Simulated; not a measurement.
# H₂ on a TiAl(101) slab cut from the P4/mmm phase: a line through a two-coordinate scan, part 2 of 2

One line of a two-coordinate grid on H₂ on a TiAl(101) slab cut from the P4/mmm phase (12 atoms of substrate and one adsorbate in a 2 × 1 cell): distance H13-H14 is varied, at height of the H2 axis above the plane of Al11 = 1.09 Å.

DFT PBE, scalar-relativistic, plane waves, PAW. Earlier steps stand in the parts before.

## (6) Grid point (1.495 Å, 1.09 Å)

input.yaml

```yaml
crystal:
  lattice:
    - [5.6437148484, 0.0, 0.0]
    - [0.0, 4.9580382202, 0.0]
    - [0.0, 0.0, 22.6871503857]
  atoms:
    - { symbol: Ti, position: [0.0, 0.32392942, 0.1763112569] }
    - { symbol: Ti, position: [0.5, 0.32392942, 0.1763112569] }
    - { symbol: Al, position: [0.25, 0.82392942, 0.1763112569] }
    - { symbol: Al, position: [0.75, 0.82392942, 0.1763112569] }
    - { symbol: Ti, position: [0.0, 0.6376472275, 0.2779350623] }
    - { symbol: Ti, position: [0.5, 0.6376472275, 0.2779350623] }
    - { symbol: Al, position: [0.25, 0.1401678759, 0.27702018] }
    - { symbol: Al, position: [0.75, 0.1401678759, 0.27702018] }
    - { symbol: Ti, position: [0.0, 0.9594831277, 0.376005971] }
    - { symbol: Ti, position: [0.5, 0.9594831277, 0.376005971] }
    - { symbol: Al, position: [0.25, 0.4565330429, 0.3829106008] }
    - { symbol: Al, position: [0.75, 0.4565330429, 0.3829106008] }
    - { symbol: H, position: [0.1175517775, 0.4565330429, 0.4309554184] }
    - { symbol: H, position: [0.3824482225, 0.4565330429, 0.4309554184] }
basis:
  ecutwfc: 420
kpoints:
  mp_grid: { grid: [5, 6, 1] }
hamiltonian:
  xc: pbe
  pseudopotentials: { kind: paw, paw: { folder: soft_1 } }
scf:
  occupations: { method: gaussian, width: 0.1 }
output:
  forces: true
  eigenvalues: true
efield:
  axis: 3
  dipole_correction: true
  ramp_width: 0.04
```

Command:

```console
$ dft run input.yaml --threads 4 --pin off --max-ram 12288MiB --backend cpu --events-out ev --progress --plain --runs-dir out
```

Standard output (excerpt; [...] marks lines left out):

```text
Warning: RAYON_NUM_THREADS=4 ignored (pool sized by the plan → 4); use --threads N
[...]
Pseudopotentials: kind: paw
Pseudopotential: Ti, paw, valence charge 12, recommended cutoff 420 eV (normal), <dir>
Pseudopotential: Al, paw, valence charge 3, recommended cutoff 420 eV (normal), <dir>
Pseudopotential: H, paw, valence charge 1, recommended cutoff 420 eV (normal), <dir>
Functional definition: PBE
[...]
Crystal: 14 atoms, lattice volume = 634.826 Å³
Basis set: ecut = 420 eV, 12453 PW (Γ), exchange–correlation on 80×72×320 points (8 copies of the dense FFT grid, shifted against one another)
Bands: 60, of which v1, the nominal top of the filled ones, is band 46 counted from 1 (45 counted from 0)
Symmetry: 2 space group operations
Space group: Pm (ITA 6), of the structure as read, at distance tolerance 8.6e-5 Å
k-points: 12 of 30 (time reversal used)
[...]
SCF converged after 12 iterations
Free energy (F): -18250.092080 eV
[...]
E sigma→0 (E₀):  -18250.052755 eV
Entropy (-TS):   -0.078651 eV (-5.618 meV/atom)
Fermi energy:    0.626681 eV
Dipole field:    D = 0.004478 V/Å  (p = 0.015709 e·Å, saw-weighted, corrected)
Work function:   Φ+ = 4.0923 eV   Φ− = 4.1939 eV
Levels:          The Fermi level and band energies are counted from a zero that moves with the ramp; work functions are not
[...]
--- Forces (eV/Å), atoms counted from 1 ---
  atom   1  Ti    -0.01209971     0.02963311     0.36384248
  atom   2  Ti     0.01209971     0.02963311     0.36384248
  atom   3  Al     0.00000000     0.03318200    -0.29918877
  atom   4  Al     0.00000000     0.04047834    -0.33935804
  atom   5  Ti     0.10468661     0.08688832     0.06885869
  atom   6  Ti    -0.10468661     0.08688832     0.06885869
  atom   7  Al     0.00000000    -0.11800035     0.00934061
  atom   8  Al     0.00000000    -0.08054153    -0.02943834
[...]
--- Band table (eV; the first three rows and the last of 12) ---
[...]
```

Run time: 17 s. Hardware: 4 threads of Arm Neoverse V2, shared host; peak memory 1.2 GiB.

Read from this run: work function 4.09 eV (top face), 4.19 eV (bottom face); dipole along +c 0.016 e·Å per cell.

## (7) Point (1.849 Å, 1.09 Å)

Edit input.yaml of step 6 so:

```diff
@@ -18,4 +18,4 @@
     - { symbol: Al, position: [0.75, 0.4565330429, 0.3829106008] }
-    - { symbol: H, position: [0.1175517775, 0.4565330429, 0.4309554184] }
-    - { symbol: H, position: [0.3824482225, 0.4565330429, 0.4309554184] }
+    - { symbol: H, position: [0.0861894559, 0.4565330429, 0.4309554184] }
+    - { symbol: H, position: [0.4138105441, 0.4565330429, 0.4309554184] }
 basis:
```

Command:

```console
$ dft run input.yaml --threads 4 --pin off --max-ram 12288MiB --backend cpu --events-out ev --progress --plain --runs-dir out
```

Standard output (excerpt; [...] marks lines left out):

```text
[...]
SCF converged after 11 iterations
Free energy (F): -18251.549464 eV
[...]
E sigma→0 (E₀):  -18251.511945 eV
Entropy (-TS):   -0.075039 eV (-5.360 meV/atom)
Fermi energy:    0.605335 eV
Dipole field:    D = 0.001777 V/Å  (p = 0.006235 e·Å, saw-weighted, corrected)
Work function:   Φ+ = 4.1532 eV   Φ− = 4.1935 eV
Levels:          The Fermi level and band energies are counted from a zero that moves with the ramp; work functions are not
[...]
--- Forces (eV/Å), atoms counted from 1 ---
  atom   1  Ti    -0.00301935     0.02969071     0.36328606
  atom   2  Ti     0.00301935     0.02969071     0.36328606
  atom   3  Al     0.00000000     0.02455540    -0.30610490
  atom   4  Al     0.00000000     0.04092101    -0.33377784
  atom   5  Ti     0.09098532     0.10053156     0.03998663
  atom   6  Ti    -0.09098532     0.10053156     0.03998663
  atom   7  Al     0.00000000    -0.09809226     0.04207714
  atom   8  Al     0.00000000    -0.08068207    -0.02097007
[...]
--- Band table (eV; the first three rows and the last of 12) ---
[...]
```

It took 16 s on 4 threads of Arm Neoverse V2, shared host; peak memory 1.2 GiB.

Read from this run: work function 4.15 eV (top face), 4.19 eV (bottom face); dipole along +c 0.006 e·Å per cell.

## (8) Grid point (2.235 Å, 1.09 Å)

Edit input.yaml of step 7 so:

```diff
@@ -18,4 +18,4 @@
     - { symbol: Al, position: [0.75, 0.4565330429, 0.3829106008] }
-    - { symbol: H, position: [0.0861894559, 0.4565330429, 0.4309554184] }
-    - { symbol: H, position: [0.4138105441, 0.4565330429, 0.4309554184] }
+    - { symbol: H, position: [0.0519921222, 0.4565330429, 0.4309554184] }
+    - { symbol: H, position: [0.4480078778, 0.4565330429, 0.4309554184] }
 basis:
```

Command:

```console
$ dft run input.yaml --threads 4 --pin off --max-ram 12288MiB --backend cpu --events-out ev --progress --plain --runs-dir out
```

Standard output (excerpt; [...] marks lines left out):

```text
[...]
SCF converged after 12 iterations
Free energy (F): -18252.496229 eV
[...]
E sigma→0 (E₀):  -18252.458865 eV
Entropy (-TS):   -0.074729 eV (-5.338 meV/atom)
Fermi energy:    0.614439 eV
Dipole field:    D = 0.002331 V/Å  (p = 0.008178 e·Å, saw-weighted, corrected)
Work function:   Φ+ = 4.1413 eV   Φ− = 4.1942 eV
Levels:          The Fermi level and band energies are counted from a zero that moves with the ramp; work functions are not
[...]
--- Forces (eV/Å), atoms counted from 1 ---
  atom   1  Ti    -0.00021934     0.03351933     0.36701469
  atom   2  Ti     0.00021934     0.03351933     0.36701469
  atom   3  Al     0.00000000     0.02065833    -0.30821584
  atom   4  Al     0.00000000     0.03775991    -0.32711252
  atom   5  Ti     0.06596770     0.11060254     0.02057468
  atom   6  Ti    -0.06596770     0.11060254     0.02057468
  atom   7  Al     0.00000000    -0.09225295     0.04470081
  atom   8  Al     0.00000000    -0.08737932    -0.00710331
[...]
--- Band table (eV; the first three rows and the last of 12) ---
[...]
```

It took 17 s on 4 threads of Arm Neoverse V2, shared host; peak memory 1.2 GiB.

From the log: work function 4.14 eV (top face), 4.19 eV (bottom face); dipole along +c 0.008 e·Å per cell.

## (9) The run at (2.650 Å, 1.09 Å)

Edit input.yaml of step 8 so:

```diff
@@ -18,4 +18,4 @@
     - { symbol: Al, position: [0.75, 0.4565330429, 0.3829106008] }
-    - { symbol: H, position: [0.0519921222, 0.4565330429, 0.4309554184] }
-    - { symbol: H, position: [0.4480078778, 0.4565330429, 0.4309554184] }
+    - { symbol: H, position: [0.0152255588, 0.4565330429, 0.4309554184] }
+    - { symbol: H, position: [0.4847744412, 0.4565330429, 0.4309554184] }
 basis:
```

Command:

```console
$ dft run input.yaml --threads 4 --pin off --max-ram 12288MiB --backend cpu --events-out ev --progress --plain --runs-dir out
```

Standard output (excerpt; [...] marks lines left out):

```text
[...]
SCF converged after 11 iterations
Free energy (F): -18252.908565 eV
[...]
E sigma→0 (E₀):  -18252.870471 eV
Entropy (-TS):   -0.076189 eV (-5.442 meV/atom)
Fermi energy:    0.626272 eV
Dipole field:    D = 0.003156 V/Å  (p = 0.011071 e·Å, saw-weighted, corrected)
Work function:   Φ+ = 4.1211 eV   Φ− = 4.1927 eV
Levels:          The Fermi level and band energies are counted from a zero that moves with the ramp; work functions are not
[...]
--- Forces (eV/Å), atoms counted from 1 ---
  atom   1  Ti    -0.00014377     0.03780128     0.37082801
  atom   2  Ti     0.00014377     0.03780128     0.37082801
  atom   3  Al     0.00000000     0.02365352    -0.31134275
  atom   4  Al     0.00000000     0.03052357    -0.31810883
  atom   5  Ti     0.02203015     0.11532980     0.01480693
  atom   6  Ti    -0.02203015     0.11532980     0.01480693
  atom   7  Al     0.00000000    -0.09319972     0.03017979
  atom   8  Al     0.00000000    -0.09284820     0.01298823
[...]
--- Band table (eV; the first three rows and the last of 12) ---
[...]
```

Wall time 16 s (4 threads of Arm Neoverse V2, shared host); peak memory 1.2 GiB.

Read from this run: work function 4.12 eV (top face), 4.19 eV (bottom face); dipole along +c 0.011 e·Å per cell.

## (10) Results

This closing draws on all 2 parts.

| distance H13-H14 (Å) | step | energy (eV) | slope (eV per Å) | work function of the top face (eV) | dipole moment (e·Å) |
| --- | --- | --- | --- | --- | --- |
| 0.650 | – | 7.12 | −8.3 | 3.62 | 0.089 |
| 0.750 | 3 | 6.46 | −5.4 | 3.66 | 0.083 |
| 0.919 | 4 | 5.67 | −4.5 | 3.76 | 0.068 |
| 1.181 | 5 | 4.42 | −5.1 | 3.94 | 0.039 |
| 1.495 | 6 | 2.82 | −4.8 | 4.09 | 0.016 |
| 1.849 | 7 | 1.36 | −3.3 | 4.15 | 0.006 |
| 2.235 | 8 | 0.41 | −1.7 | 4.14 | 0.008 |
| 2.650 | 9 | 0.00 | −0.4 | 4.12 | 0.011 |

Energies count from the lowest point of the line. Rows without a step come from runs not printed here or follow by symmetry. Slopes come from the forces (and the stress, where the cell changes), not from differences of energies.

In words: The energy is lowest at the end of the line, 2.650 Å, so the minimum along this coordinate may lie outside the range. The highest point computed, at 0.650 Å, lies 7.12 eV above the lowest. This is one cut through a surface in two coordinates; the map's lowest point lies off it. The runs have no spin polarisation; an open-shell atom or a torn bond's fragment regains its moment more than about 2.3 Å from its partners, so points where that holds lie too high, by up to some tenths of an eV; an intact closed-shell molecule is not affected. Where forces pass 15 eV/Å atoms stand far too close, the PAW spheres overlap strongly and those numbers are rough.
